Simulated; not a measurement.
# CH₆OSi₂: a spread of methods and bases, part 2 of 2

Gaussian basis; the settings change from run to run.

## Step 7: PBE-QIDH/aug-cc-pVTZ

Set apart from the defaults: charge -1, multiplicity 2, density fitting with cc-pVTZ-jkfit.

in.yaml

```yaml
crystal:
  periodic: [false, false, false]
  atoms:
    - {symbol: C, position_ang: [-0.825089, 0.578469, -0.148615]}
    - {symbol: Si, position_ang: [-0.384175, -1.245074, 0.050269]}
    - {symbol: O, position_ang: [1.239294, -0.867138, 0.220394]}
    - {symbol: Si, position_ang: [1.037636, 0.788865, 0.064133]}
    - {symbol: H, position_ang: [-1.226295, 0.865554, -1.120656]}
    - {symbol: H, position_ang: [-1.443328, 1.005263, 0.641244]}
    - {symbol: H, position_ang: [-0.925181, -1.914077, 1.260957]}
    - {symbol: H, position_ang: [-0.629748, -2.104050, -1.136272]}
    - {symbol: H, position_ang: [1.472319, 1.515619, 1.284338]}
    - {symbol: H, position_ang: [1.767567, 1.325369, -1.112893]}
basis:
  gaussian: {orbitals: aug-cc-pVTZ, fitting: {mean_field: cc-pVTZ-jkfit}}
total_charge: -1
magnetization: {spin_polarized: true, initial_magnetization: 1}
hamiltonian: {xc: {name: PBE-QIDH}}
output: {forces: true}
```

On the command line:

```bash
> dft run in.yaml --threads 2 --pin off --events-out ev --progress --plain --max-ram 4352MiB
```

What it wrote (excerpt; [...] marks lines left out):

```text
Functional definition: PBE-QIDH
  name "PBE-QIDH"
  cite "Brémond, Sancho-García, Pérez-Jiménez & Adamo, J. Chem. Phys. 141, 031101 (2014) doi:10.1063/1.4890314"
  cite "Perdew, Burke & Ernzerhof, Phys. Rev. Lett. 77, 3865 (1996) doi:10.1103/PhysRevLett.77.3865"
[...]
580 factors; integrals over basis functions are off by at most 7.3e-1 eV
[...]
mean field -18918.62082674 eV, -695.2464918810 hartree, gradient 4.8e-6 eV, S^2 0.750066; 13 other end points of the search recorded, 0 dependent functions left out
12 core orbitals not correlated: weight in the atoms' cores, before any rotation towards them, 1.000 or more for the frozen orbitals, at most 0.000 for the correlated occupied ones
reference -18918.62084266 eV, -695.2464924661 hartree; 13, 12 occupied and 305, 306 virtual orbitals, 580 factors
second order -20.55268896 eV of doubles, -0.00000000 eV of singles
[...]
Atom 0 at    -0.825089     0.578469    -0.148615 Å, force     0.155575    -0.108942     0.027630 eV/Å
Atom 1 at    -0.384175    -1.245074     0.050269 Å, force    -0.538968     0.084872    -0.073023 eV/Å
Atom 2 at     1.239294    -0.867138     0.220394 Å, force     0.320042    -0.224112     0.057113 eV/Å
Atom 3 at     1.037636     0.788865     0.064133 Å, force    -0.264379     0.477680    -0.070345 eV/Å
Atom 4 at    -1.226295     0.865554    -1.120656 Å, force    -0.000683    -0.000897     0.201616 eV/Å
Atom 5 at    -1.443328     1.005263     0.641244 Å, force     0.048034    -0.032261    -0.193149 eV/Å
Atom 6 at    -0.925181    -1.914077     1.260957 Å, force     0.089377    -0.040459    -0.061519 eV/Å
Atom 7 at    -0.629748    -2.104050    -1.136272 Å, force     0.071095    -0.028696     0.086796 eV/Å
Atom 8 at     1.472319     1.515619     1.284338 Å, force     0.069092    -0.069477    -0.061717 eV/Å
Atom 9 at     1.767567     1.325369    -1.112893 Å, force     0.050816    -0.057707     0.086598 eV/Å
Dipole moment:     2.050581    -1.435942     0.366398 e Å
```

It took 4 min on 2 threads of Arm Neoverse V1, shared host; peak memory 1.4 GiB.

Largest force 0.550 eV/Å, ⟨S²⟩ 0.750.

## Step 8: B2PLYP/STO-3G

in.yaml: that of step 7 with these lines changed.

```diff
@@ -14,6 +14,4 @@
 basis:
-  gaussian: {orbitals: aug-cc-pVTZ, fitting: {mean_field: cc-pVTZ-jkfit}}
-total_charge: -1
-magnetization: {spin_polarized: true, initial_magnetization: 1}
-hamiltonian: {xc: {name: PBE-QIDH}}
+  gaussian: {orbitals: STO-3G}
+hamiltonian: {xc: {name: B2PLYP}}
 output: {forces: true}
```

Same command.

What it wrote (excerpt; [...] marks lines left out):

```text
Functional definition: B2PLYP
  name "B2PLYP"
  cite "Grimme, J. Chem. Phys. 124, 034108 (2006) doi:10.1063/1.2148954"
  cite "Becke, Phys. Rev. A 38, 3098 (1988) doi:10.1103/PhysRevA.38.3098"
  cite "Lee, Yang & Parr, Phys. Rev. B 37, 785 (1988) doi:10.1103/PhysRevB.37.785"
[...]
419 factors; integrals over basis functions are off by at most 3.1e-5 eV
[...]
mean field -18699.63343107 eV, -687.1988535249 hartree, gradient 6.1e-6 eV, S^2 0.000000; 0 other end points of the search recorded, 0 dependent functions left out
12 core orbitals not correlated: weight in the atoms' cores, before any rotation towards them, 0.999 or more for the frozen orbitals, at most 0.000 for the correlated occupied ones
reference -18699.63354574 eV, -687.1988577389 hartree; 12, 12 occupied and 10, 10 virtual orbitals, 419 factors
second order -6.03836130 eV of doubles, -0.00000000 eV of singles
[...]
Atom 0 at    -0.825089     0.578469    -0.148615 Å, force     0.276515    -0.193631     0.049208 eV/Å
Atom 1 at    -0.384175    -1.245074     0.050269 Å, force    -2.096034    -1.694268    -0.123888 eV/Å
Atom 2 at     1.239294    -0.867138     0.220394 Å, force     1.507621    -1.055729     0.269558 eV/Å
Atom 3 at     1.037636     0.788865     0.064133 Å, force     0.871918     2.551469    -0.094944 eV/Å
Atom 4 at    -1.226295     0.865554    -1.120656 Å, force    -0.079093     0.056086    -0.116883 eV/Å
Atom 5 at    -1.443328     1.005263     0.641244 Å, force    -0.103748     0.071950     0.084211 eV/Å
Atom 6 at    -0.925181    -1.914077     1.260957 Å, force     0.251071     0.354236    -0.819812 eV/Å
Atom 7 at    -0.629748    -2.104050    -1.136272 Å, force     0.052534     0.481924     0.790981 eV/Å
Atom 8 at     1.472319     1.515619     1.284338 Å, force    -0.241179    -0.349941    -0.824613 eV/Å
Atom 9 at     1.767567     1.325369    -1.112893 Å, force    -0.439606    -0.222096     0.786182 eV/Å
Dipole moment:    -0.190413     0.133339    -0.034047 e Å
```

Wall time 2 s (2 threads of Arm Neoverse V1, shared host).

Largest force 2.698 eV/Å, dipole 1.13 D.

## Step 9: B3LYP5/ANO-RCC-VTZP

in.yaml: that of step 8 with these lines changed.

```diff
@@ -14,4 +14,4 @@
 basis:
-  gaussian: {orbitals: STO-3G}
-hamiltonian: {xc: {name: B2PLYP}}
+  gaussian: {orbitals: ANO-RCC-VTZP}
+hamiltonian: {xc: {name: B3LYP5}}
 output: {forces: true}
```

Launched as before.

What it wrote (excerpt; [...] marks lines left out):

```text
Functional definition: B3LYP5
  name "B3LYP5"
  cite "Stephens, Devlin, Chabalowski & Frisch, J. Phys. Chem. 98, 11623 (1994) doi:10.1021/j100096a001"
  cite "Becke, Phys. Rev. A 38, 3098 (1988) doi:10.1103/PhysRevA.38.3098"
  cite "Lee, Yang & Parr, Phys. Rev. B 37, 785 (1988) doi:10.1103/PhysRevB.37.785"
  cite "Vosko, Wilk & Nusair, Can. J. Phys. 58, 1200 (1980) doi:10.1139/p80-159"
[...]
1489 factors; their error is unknown
[...]
mean field -18972.47313768 eV, -697.2255278055 hartree, gradient 2.4e-5 eV, S^2 0.000000; 0 other end points of the search recorded, 0 dependent functions left out
[...]
reference -18972.47342298 eV, -697.2255382900 hartree; 24, 24 occupied and 188, 188 virtual orbitals, 1489 factors
Total energy: -18972.47342298 eV, -697.2255382900 hartree
Relativity: scalar
Atom 0 at    -0.825089     0.578469    -0.148615 Å, force    -0.154604     0.108264    -0.027793 eV/Å
Atom 1 at    -0.384175    -1.245074     0.050269 Å, force    -0.393451    -0.441728    -0.013353 eV/Å
Atom 2 at     1.239294    -0.867138     0.220394 Å, force     0.227620    -0.159393     0.040605 eV/Å
Atom 3 at     1.037636     0.788865     0.064133 Å, force     0.279770     0.521333    -0.006787 eV/Å
Atom 4 at    -1.226295     0.865554    -1.120656 Å, force     0.007361    -0.005626     0.070453 eV/Å
Atom 5 at    -1.443328     1.005263     0.641244 Å, force     0.024120    -0.016419    -0.064824 eV/Å
Atom 6 at    -0.925181    -1.914077     1.260957 Å, force     0.030374     0.022608    -0.061764 eV/Å
Atom 7 at    -0.629748    -2.104050    -1.136272 Å, force     0.014992     0.032506     0.063012 eV/Å
Atom 8 at     1.472319     1.515619     1.284338 Å, force    -0.010403    -0.035724    -0.062162 eV/Å
Atom 9 at     1.767567     1.325369    -1.112893 Å, force    -0.025781    -0.025821     0.062614 eV/Å
Dipole moment:    -0.286561     0.200668    -0.051224 e Å
```

Run time: 15 s. Hardware: 2 threads of Arm Neoverse V1, shared host; peak memory 0.74 GiB.

Largest force 0.592 eV/Å, dipole 1.70 D.

## Step 10: r2SCAN/aug-cc-pVDZ

Set apart from the defaults: unrestricted orbitals, density fitting with cc-pVTZ-jkfit, D3(BJ) with three-body dispersion.

in.yaml: that of step 9 with these lines changed.

```diff
@@ -14,4 +14,5 @@
 basis:
-  gaussian: {orbitals: ANO-RCC-VTZP}
-hamiltonian: {xc: {name: B3LYP5}}
+  gaussian: {orbitals: aug-cc-pVDZ, fitting: {mean_field: cc-pVTZ-jkfit}}
+magnetization: {spin_polarized: true, initial_magnetization: 0}
+hamiltonian: {xc: {name: r2SCAN}, dispersion: d3bjatm}
 output: {forces: true}
```

Same command.

What it wrote (excerpt; [...] marks lines left out):

```text
Functional definition: r2SCAN
  name "r2SCAN"
  cite "Furness, Kaplan, Ning, Perdew & Sun, J. Phys. Chem. Lett. 11, 8208 (2020) doi:10.1021/acs.jpclett.0c02405"
  cite "Furness, Kaplan, Ning, Perdew & Sun, J. Phys. Chem. Lett. 11, 9248 (2020) doi:10.1021/acs.jpclett.0c03077"
  parent r2scan
[...]
580 factors; integrals over basis functions are off by at most 2.7e-1 eV
[...]
mean field -18935.65302152 eV, -695.8724134944 hartree, gradient 3.4e-5 eV, S^2 0.000000; 0 other end points of the search recorded, 0 dependent functions left out
[...]
reference -18935.65305944 eV, -695.8724148877 hartree; 24, 24 occupied and 130, 130 virtual orbitals, 580 factors
Total energy: -18935.71450604 eV, -695.8746730085 hartree
Atom 0 at    -0.825089     0.578469    -0.148615 Å, force    -0.094941     0.066485    -0.017122 eV/Å
Atom 1 at    -0.384175    -1.245074     0.050269 Å, force    -1.120285    -0.487182    -0.099338 eV/Å
Atom 2 at     1.239294    -0.867138     0.220394 Å, force     1.341703    -0.939543     0.239850 eV/Å
Atom 3 at     1.037636     0.788865     0.064133 Å, force     0.073333     1.220322    -0.087698 eV/Å
Atom 4 at    -1.226295     0.865554    -1.120656 Å, force    -0.110991     0.079075    -0.218208 eV/Å
Atom 5 at    -1.443328     1.005263     0.641244 Å, force    -0.158715     0.109790     0.170011 eV/Å
Atom 6 at    -0.925181    -1.914077     1.260957 Å, force    -0.064024    -0.085503     0.172097 eV/Å
Atom 7 at    -0.629748    -2.104050    -1.136272 Å, force    -0.022235    -0.112361    -0.167026 eV/Å
Atom 8 at     1.472319     1.515619     1.284338 Å, force     0.057204     0.087916     0.173279 eV/Å
Atom 9 at     1.767567     1.325369    -1.112893 Å, force     0.098952     0.061001    -0.165844 eV/Å
Dipole moment:    -0.276814     0.193842    -0.049480 e Å
```

Run time: 11 s. Hardware: 2 threads of Arm Neoverse V1, shared host; peak memory 0.29 GiB.

Largest force 1.655 eV/Å, dipole 1.64 D, ⟨S²⟩ 0.000.

## Step 11: All runs side by side

```tsv
level	charge	multiplicity	geometry	functions	energy (eV)	time
B2PLYP/aug-cc-pVDZ	0	1	relaxed	154	-18929.001	50 s
wB97X-V/6-31G	0	1	relaxed	56	-18930.253	35 s
B97M-V/pcseg-2	1	2	relaxed	212	-18925.883	3.4 min
BLYP/ANO-RCC-VTZP	0	1	relaxed	212	-18975.380	7.5 s
B3LYP/def2-SVP	0	1	relaxed, point charge	94	-18932.535	2 s
PBE-QIDH/aug-cc-pVTZ	-1	2	relaxed	330	-18925.472	4 min
B2PLYP/STO-3G	0	1	relaxed	34	-18701.264	2 s
B3LYP5/ANO-RCC-VTZP	0	1	relaxed	212	-18972.473	15 s
r2SCAN/aug-cc-pVDZ	0	1	relaxed	154	-18935.715	11 s
```

## Step 12: What came out

What follows sums up all 2 parts.

| quantity | value |
| --- | --- |
| runs | 9 |
| quickest | B2PLYP/STO-3G, 2 s |
| slowest | PBE-QIDH/aug-cc-pVTZ, 4 min |
| spread of total energies, same state and geometry | 274.1 eV |
| dipole, same state and geometry | 1.13 to 1.70 D |

**Reading.** PBE-QIDH/aug-cc-pVTZ took 120 times as long as B2PLYP/STO-3G. The jobs differ in tasks and options as well as level. The totals spread over 274 eV; they can't be compared across methods or bases. Some of these runs are scalar-relativistic and others not, which shifts the totals of all-electron atoms past neon by eV; core potentials, where a basis has them, take the core out of the total altogether. At the PBE0-D4/def2-TZVP geometry and in the same state, runs without warnings or point charges leave forces up to 2.70 eV/Å (B2PLYP/STO-3G). At that geometry and state the dipole changes by 50 % between the lowest and highest value.
